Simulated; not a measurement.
# HgTe: response to strain

Aim: deform HgTe (zz strain of +2 %) and compute stress, forces and field gradients with LAPW, PAW and all-electron datasets made for the crystal.

Program: an electronic-structure code. Level of theory: DFT PBE, scalar-relativistic. These are calculated values, not measurements.

## Step 1: The structure to begin with

Symmetry: Fm-3m, No. 225, cubic system. Conventional cell: a = 5.843 Å, b = 5.843 Å, c = 5.843 Å, α = 90.00°, β = 90.00°, γ = 90.00°. Hg (site symmetry m-3m) is surrounded by 6 Te at 2.92 Å. Around Te (site symmetry m-3m) lie 6 Hg at 2.92 Å.

As a file:

```
Hg Te
1.0
     0.00000    2.92150    2.92150
     2.92150    0.00000    2.92150
     2.92150    2.92150    0.00000
Hg Te
1 1
Direct
  0.00000 0.00000 0.00000
  0.50000 0.50000 0.50000
```

Atoms are numbered in the order of the input: Hg1, Te2.

## Step 2: After the deformation

Space group Fm-3m before, I4/mmm after.

## Step 3: Full-potential LAPW

Input file input.yaml:

```yaml
crystal:
  lattice:
    - [0.0, 2.9215, 2.97993]
    - [2.9215, 0.0, 2.97993]
    - [2.9215, 2.9215, 0.0]
  atoms:
    - { symbol: Hg, position: [0.0, 0.0, 0.0] }
    - { symbol: Te, position: [0.5, 0.5, 0.5] }
kpoints:
  mp_grid: { grid: [10, 10, 10] }
  band_path:
    path:
      - [0.0, 0.0, 0.0]
      - [0.0, 0.5, 0.5]
      - [0.25, 0.75, 0.5]
      - [0.0, 0.5, 0.0]
      - [0.0, 0.0, 0.0]
      - [0.5, 0.5, 0.0]
      - [0.3701460977, 0.6298539023, 0.0]
      - [-0.3701460977, 0.3701460977, 0.0]
      - [0.0, 0.0, 0.0]
    npoints: 5
scf:
  occupations: { method: fermi_dirac, width: 0.08 }
hamiltonian:
  xc: pbe
  pseudopotentials: { kind: all_electron, lapw: { basis_error: 0.001 } }
output:
  forces: true
  stress: true
  eigenvalues: true
```

The run is started by

```bash
$ dft run input.yaml --threads 1 --pin off --max-ram 3072MiB --backend cpu --events-out ev --progress --plain --runs-dir out
```

Standard output:

```text
LAPW: plane waves up to 7.809 Å⁻¹, error target 1.0e-3 eV per atom; small_component_spin mean_spin; Te in spheres of 1.436 Å, 24 of its electrons in bands, Dirac shells []; Hg in spheres of 1.485 Å, 34 of its electrons in bands, Dirac shells []
Engine: dft
Pseudopotentials: kind: all_electron
Pseudopotential: Hg, LAPW, valence charge 34, Koelling and Harmon's equation, gaussian nucleus
Pseudopotential: Te, LAPW, valence charge 24, Koelling and Harmon's equation, gaussian nucleus
Functional definition: PBE
  parameter kappa = 0.804
  parameter beta = 0.06672455060314922
  exchange = pbe_x(kappa = kappa, mu = beta*pi^2/3)
  correlation = pbe_c(beta = beta)
Crystal: 2 atoms, lattice volume = 50.868 Å³
Basis set: ecut = 232.35158527902462 eV, 411 PW (Γ), exchange–correlation at level 2
Bands: 35, of which v1, the nominal top of the filled ones, is band 29 counted from 1 (28 counted from 0)
Symmetry: 16 space group operations
Space group: I4/mmm (ITA 139), of the structure as read, at distance tolerance 3.7e-5 Å
k-points: 102 of 1000
Non-local potential: Hg, projectors of the file, none
Non-local potential: Te, projectors of the file, none
Initial density: superposition of atomic densities (chi_scale 0.1, normalization cell, long waves kept (reshape's long-wave potential 0.00 eV rms))
Initial wavefunctions: plane waves of lowest kinetic energy (no species holds an atomic orbital)
Functional: x = pbe(κ = 0.804, μ = 0.2195149727645171), c = pbe(β = 0.06672455060314922)
iter 1 solved again at ethr=5.46e-4 eV; its pass at ethr=1.00e-1 eV (dr2=3.17e-1 eV) is discarded
SCF iter   1: F=—  HF=-718714.323614 eV  |F-HF|=—  |Δ(HF+E_count)|=         —  Δρ=1.83e-2  dr2=3.17e-1  ethr=5.46e-4  ⟨swp⟩=2.6  Hψ=22112  notcnv=0
preconditioner: auto → Kerker (q_TF=auto, 2.789 Å⁻¹)  [metal: Δε(μ)=0.035 eV  Ē_g=12.283 eV  σ=0.080 eV  W_gap=0.11  n_scr=14 (ndim 8)  ℏωp=22.1 eV  f_vac=0.070  D(μ)=0.73/eV (n_scr^D=0)]
SCF iter   2: F=—  HF=-718714.129723 eV  |F-HF|=—  |Δ(HF+E_count)|=   1.94e-1  Δρ=8.23e-3  dr2=6.15e-2  ethr=5.46e-4  ⟨swp⟩=2.0  Hψ=10912  notcnv=0
SCF iter   3: F=—  HF=-718714.119058 eV  |F-HF|=—  |Δ(HF+E_count)|=   1.07e-2  Δρ=6.67e-3  dr2=4.49e-2  ethr=1.06e-4  ⟨swp⟩=2.0  Hψ=10331  notcnv=0
SCF iter   4: F=—  HF=-718714.110718 eV  |F-HF|=—  |Δ(HF+E_count)|=   8.34e-3  Δρ=2.85e-3  dr2=9.01e-3  ethr=7.74e-5  ⟨swp⟩=2.0  Hψ=10332  notcnv=0
iter 5 solved again at ethr=8.07e-7 eV; its pass at ethr=1.55e-5 eV (dr2=4.68e-4 eV) is discarded
SCF iter   5: F=—  HF=-718714.110970 eV  |F-HF|=—  |Δ(HF+E_count)|=   2.51e-4  Δρ=7.54e-4  dr2=4.68e-4  ethr=8.07e-7  ⟨swp⟩=2.0  Hψ=17609  notcnv=0
SCF iter   6: F=—  HF=-718714.110991 eV  |F-HF|=—  |Δ(HF+E_count)|=   2.13e-5  Δρ=3.61e-4  dr2=7.97e-5  ethr=8.07e-7  ⟨swp⟩=2.0  Hψ=10334  notcnv=0
SCF iter   7: F=—  HF=-718714.110996 eV  |F-HF|=—  |Δ(HF+E_count)|=   4.84e-6  Δρ=9.33e-5  dr2=4.63e-6  ethr=1.37e-7  ⟨swp⟩=2.0  Hψ=10334  notcnv=0
SCF iter   8: F=—  HF=-718714.110990 eV  |F-HF|=—  |Δ(HF+E_count)|=   5.38e-6  Δρ=4.50e-5  dr2=1.06e-6  ethr=7.99e-9  ⟨swp⟩=2.0  Hψ=10334  notcnv=0
SCF iter   9: F=—  HF=-718714.110991 eV  |F-HF|=—  |Δ(HF+E_count)|=   5.02e-7  Δρ=1.42e-5  dr2=1.58e-7  ethr=1.83e-9  ⟨swp⟩=2.5  Hψ=10440  notcnv=0
SCF iter  10: F=-718714.110991 eV  HF=-718714.110991 eV  |F-HF|=1.14e-8  |Δ(HF+E_count)|=   8.27e-8  Δρ=5.21e-6  dr2=2.24e-8  ethr=2.72e-10  ⟨swp⟩=3.0  Hψ=10687  notcnv=0
SCF 1 converged in 10 iterations: F = -718714.110991 eV  dr2 = 2.24e-8
the search or the solves at the SCF's close seem to have found levels that the self-consistency loop had missed (the run counts 1). By its estimate they hold under 1e-12 electrons; where the run keeps them, the occupations were computed again with them
NSCF: frozen V_eff on 41 k-points
SCF converged after 10 iterations
Free energy (F): -718714.110991 eV
Harris-Foulkes:  -718714.110991 eV  (|F-HF|=1.14e-8)
Internal energy: -718714.096802 eV  (E = F + TS)
E sigma→0 (E₀):  -718714.103896 eV
Entropy (-TS):   -0.014189 eV (-7.095 meV/atom)
Fermi energy:    15.962128 eV
--- Per-component energies (eV) ---
  E_band       = -2444.165792
  E_kinetic    = 805992.380631
  E_xc         = -14928.407735
  E_electrostatic = -1509778.069698  (all electrons and nuclei)
  E_smearing   = -0.014189  (= −TS)
  E_closure    = 0.000000  (closes the sum)
  E_atoms      = -718710.908198  (free atoms, spherical and without spin; not in F)
  Σ components = -718714.110991   (vs F -718714.110991, Δ=0.00e0)
  Basis errors (estimates in eV, not in F): energy 3.4e-4 per atom: plane waves 3.3e-4 (1.8e-4 summed), levels above the bands 1.8e-46, relativity 7.8e-8, radial functions 7.1e-6, core shells 1.1e-6; eigenvalues (radial functions only) 4.5e-6; not estimated: angular momenta, meshes, grids; target (lapw.basis_error) 1.0e-3; muffin-tin radii Te 1.436 Å, Hg 1.485 Å
--- Forces (eV/Å), atoms counted from 1 ---
  atom   1  Hg    -0.00000000     0.00000000     0.00000000
  atom   2  Te     0.00000000     0.00000000    -0.00000000
  max |Σ_I F_I| component: 1.58e-30 eV/Å
--- Stress (GPa, compression-positive) ---
        9.397330       0.000000       0.000000
        0.000000       9.397330       0.000000
        0.000000       0.000000       6.962371
  P = ⅓ Tr σ = 8.5857 GPa (85.857 kbar)
--- Band table (eV; the first three rows and the last of 102) ---
  k-point 0: bands = ["-143.5498", "-99.0895", "-93.5941", "-93.5941", "-93.5827", "-77.0438", "-77.0437", "-77.0437", "-77.0434", "-77.0433", "-77.0433", "-77.0433", "-47.5417", "-47.5417", "-47.5267", "-20.9374", "-20.9328", "-20.9220", "-20.9217", "-20.9217", "3.1046", "8.8027", "8.8357", "8.8449", "8.8967", "8.8967", "15.0285", "15.0285", "15.1692", "15.5289", "23.6337", "23.7184", "23.7865", "23.7865", "23.8251"]
  k-point 1: bands = ["-143.5498", "-99.0895", "-93.5941", "-93.5941", "-93.5827", "-77.0438", "-77.0437", "-77.0437", "-77.0434", "-77.0433", "-77.0433", "-77.0433", "-47.5417", "-47.5417", "-47.5267", "-20.9372", "-20.9326", "-20.9219", "-20.9216", "-20.9216", "3.2098", "8.7562", "8.7910", "8.8475", "8.8967", "8.9123", "13.6840", "15.1424", "15.2223", "16.8489", "22.3661", "22.9656", "23.2475", "23.7165", "24.1706"]
  k-point 2: bands = ["-143.5498", "-99.0895", "-93.5941", "-93.5941", "-93.5827", "-77.0438", "-77.0437", "-77.0437", "-77.0434", "-77.0433", "-77.0433", "-77.0433", "-47.5419", "-47.5417", "-47.5268", "-20.9370", "-20.9322", "-20.9217", "-20.9212", "-20.9211", "3.5132", "8.6314", "8.6731", "8.7945", "8.9436", "8.9629", "12.1882", "15.4510", "15.4791", "18.0680", "21.1630", "21.8598", "22.1053", "23.6403", "24.6770"]
  k-point 101: bands = ["-143.5498", "-99.0895", "-93.5941", "-93.5941", "-93.5827", "-77.0438", "-77.0437", "-77.0437", "-77.0433", "-77.0433", "-77.0433", "-77.0433", "-47.5419", "-47.5419", "-47.5273", "-20.9360", "-20.9337", "-20.9228", "-20.9186", "-20.9186", "4.3382", "8.6648", "8.9203", "9.2105", "9.2105", "9.9778", "10.9559", "13.1972", "13.2913", "13.2913", "20.7608", "25.7517", "25.7517", "26.2387", "28.8988"]
```

It took 33 s on 1 thread of Intel Xeon Platinum 8488C (Sapphire Rapids), shared host; peak memory 0.59 GiB.

This run gives: pressure 8.59 GPa; no gap.

## Step 4: PAW with frozen cores

Input file input.yaml:

```yaml
crystal:
  lattice:
    - [0.0, 2.9215, 2.97993]
    - [2.9215, 0.0, 2.97993]
    - [2.9215, 2.9215, 0.0]
  atoms:
    - { symbol: Hg, position: [0.0, 0.0, 0.0] }
    - { symbol: Te, position: [0.5, 0.5, 0.5] }
kpoints:
  mp_grid: { grid: [10, 10, 10] }
scf:
  occupations: { method: fermi_dirac, width: 0.08 }
hamiltonian:
  xc: pbe
  pseudopotentials: { kind: paw }
output:
  forces: true
  stress: true
  eigenvalues: true
  efg: { contact_densities: true }
```

The run is started by

```bash
$ dft run input.yaml --threads 1 --pin off --max-ram 3072MiB --backend cpu --events-out ev --progress --plain --runs-dir out
```

Standard output:

```text
Te, Hg: output.efg is read without spin–orbit coupling, which moves field gradients at and beside such atoms by some per cent and up to a factor of two; PAW files take it under magnetization.noncollinear and magnetization.spin_orbit
[... 1 set-up line as earlier in the session ...]
Pseudopotentials: kind: paw
Pseudopotential: Hg, paw, valence charge 20, recommended cutoff 420 eV (normal)
Pseudopotential: Te, paw, valence charge 16, recommended cutoff 420 eV (normal)
[... 5 set-up lines as earlier in the session ...]
Crystal: 2 atoms, lattice volume = 50.868 Å³
Basis set: ecut = 420 eV, 949 PW (Γ), exchange–correlation on 60×60×60 points (8 copies of the dense FFT grid, shifted against one another)
Bands: 22, of which v1, the nominal top of the filled ones, is band 18 counted from 1 (17 counted from 0)
[... 2 set-up lines as earlier in the session ...]
k-points: 102 of 1000
Non-local potential: Hg, projectors of the file, l = 0: 3, l = 1: 2, l = 2: 2, l = 3: 1
Non-local potential: Te, projectors of the file, l = 0: 2, l = 1: 2, l = 2: 2, l = 3: 2
PAW form: soft (Blöchl's): semilocal exchange-correlation on the pseudo side does not see the compensation charge
PAW one-centre angular grid: Hg, 590 points (default); XC on 64 Gauss nodes
PAW one-centre angular grid: Te, 590 points (default); XC on 64 Gauss nodes
Initial density: superposition of atomic densities (neutral atoms: chi_scale 0, normalization atom), corrected by the library's trained network
Initial wavefunctions: pseudopotential atomic-orbital guess
[... 1 set-up line as earlier in the session ...]
SCF iter   1: F=—  HF=-20793.302875 eV  |F-HF|=—  |Δ(HF+E_count)|=         —  Δρ=1.44e-3  dr2=1.78e-3  ethr=1.77e-3  ⟨swp⟩=6.0  Hψ=10347  notcnv=0
preconditioner: auto → Kerker (q_TF=auto, 2.576 Å⁻¹)  [metal: Δε(μ)=0.089 eV  Ē_g=11.090 eV  σ=0.080 eV  W_gap=0.27  n_scr=14 (ndim 8)  ℏωp=22.1 eV  f_vac=0.016  D(μ)=0.62/eV (n_scr^D=0)]
SCF iter   2: F=—  HF=-20793.302526 eV  |F-HF|=—  |Δ(HF+E_count)|=   3.48e-4  Δρ=9.28e-4  dr2=7.74e-4  ethr=4.96e-6  ⟨swp⟩=2.0  Hψ=3826  notcnv=0
SCF iter   3: F=—  HF=-20793.302351 eV  |F-HF|=—  |Δ(HF+E_count)|=   1.75e-4  Δρ=1.60e-4  dr2=8.97e-6  ethr=2.15e-6  ⟨swp⟩=2.0  Hψ=2956  notcnv=0
SCF iter   4: F=—  HF=-20793.302352 eV  |F-HF|=—  |Δ(HF+E_count)|=   1.44e-6  Δρ=6.28e-5  dr2=1.03e-6  ethr=2.49e-8  ⟨swp⟩=2.0  Hψ=3643  notcnv=0
SCF iter   5: F=—  HF=-20793.302353 eV  |F-HF|=—  |Δ(HF+E_count)|=   6.39e-7  Δρ=1.35e-5  dr2=1.18e-7  ethr=2.85e-9  ⟨swp⟩=2.1  Hψ=3052  notcnv=0
SCF iter   6: F=-20793.302353 eV  HF=-20793.302353 eV  |F-HF|=9.35e-9  |Δ(HF+E_count)|=   5.41e-8  Δρ=4.41e-6  dr2=1.60e-8  ethr=2.78e-10  ⟨swp⟩=5.9  Hψ=9174  notcnv=0
SCF 1 converged in 6 iterations: F = -20793.302353 eV  dr2 = 1.60e-8
SCF converged after 6 iterations
Free energy (F): -20793.302353 eV
Harris-Foulkes:  -20793.302353 eV  (|F-HF|=9.35e-9)
Internal energy: -20793.288162 eV  (E = F + TS)
E sigma→0 (E₀):  -20793.295258 eV
Entropy (-TS):   -0.014191 eV (-7.095 meV/atom)
Fermi energy:    13.170830 eV
--- Per-component energies (eV) ---
  E_band       = -617.330244
  E_kinetic    = 786.700033
  E_local      = -3731.983022  (includes V_loc(G=0)·N_el)
  E_nonlocal   = -238.170304
  E_hartree    = 1877.594945
  E_xc         = -346.206277
  E_vxc        = -368.529131  (∫ρ·V_xc dr)
  E_paw        = -14606.380608  (= ΣΔE_a)
  E_vpaw       = -820.544000  (= ΣTr[D̂ρ^β])
  E_aug_tail   = 0.000753  (compensation charges beyond the density's cutoff)
  E_ewald      = -4534.843682
  E_smearing   = -0.014191  (= −TS)
  E_closure    = -0.000000  (closes the sum)
  Σ components = -20793.302353   (vs F -20793.302353, Δ=0.00e0)
--- Forces (eV/Å), atoms counted from 1 ---
  atom   1  Hg    -0.00000000     0.00000000    -0.00000000
  atom   2  Te     0.00000000     0.00000000     0.00000000
  max |Σ_I F_I| component: 1.26e-29 eV/Å
--- Stress (GPa, compression-positive) ---
        9.399979       0.000000       0.000000
        0.000000       9.399979      -0.000000
        0.000000      -0.000000       6.961032
  P = ⅓ Tr σ = 8.5870 GPa (85.870 kbar)
--- PAW observables at the nuclei: V_zz in 10²¹ V/m², potentials from the cell's mean, atoms counted from 1 ---
  atom   1  Hg V_zz =    +2.721727   η = 0.0000   by run symmetry: allowed
            electrostatic potential = -16793.624312 V   contact ρ = 14129378.420171 e/Å³
  atom   2  Te V_zz =    -3.239477   η = 0.0000   by run symmetry: allowed
            electrostatic potential = -8652.756083 V   contact ρ = 1468756.774450 e/Å³
--- Band table (eV; the first three rows and the last of 102) ---
  k-point 0: bands = ["-101.8718", "-50.3286", "-50.3286", "-50.3125", "-23.7272", "-23.7228", "-23.7105", "-23.7105", "-23.7102", "0.3127", "6.0117", "6.0453", "6.0540", "6.1064", "6.1064", "12.2369", "12.2369", "12.3782", "12.7370", "20.8426", "20.9288", "20.9971"]
  k-point 1: bands = ["-101.8718", "-50.3287", "-50.3286", "-50.3125", "-23.7271", "-23.7226", "-23.7104", "-23.7103", "-23.7101", "0.4179", "5.9651", "6.0005", "6.0568", "6.1063", "6.1220", "10.8924", "12.3508", "12.4312", "14.0571", "19.5755", "20.1749", "20.4569"]
  k-point 2: bands = ["-101.8718", "-50.3288", "-50.3287", "-50.3126", "-23.7268", "-23.7222", "-23.7103", "-23.7099", "-23.7096", "0.7214", "5.8402", "5.8826", "6.0039", "6.1530", "6.1725", "9.3966", "12.6594", "12.6880", "15.2761", "18.3719", "19.0692", "19.3146"]
  k-point 101: bands = ["-101.8718", "-50.3289", "-50.3289", "-50.3132", "-23.7259", "-23.7237", "-23.7110", "-23.7074", "-23.7074", "1.5464", "5.8739", "6.1292", "6.4202", "6.4202", "7.1874", "8.1647", "10.4057", "10.4999", "10.4999", "17.9708", "22.9583", "22.9583"]
```

It took 6.1 s on 1 thread of Intel Xeon Platinum 8488C (Sapphire Rapids), shared host; peak memory 0.5 GiB.

Result: pressure 8.59 GPa; no gap; Vzz Hg1 2.72 (η = 0.00), Te2 -3.24 (η = 0.00) (10²¹ V/m²).

[end of part 1 of 2]
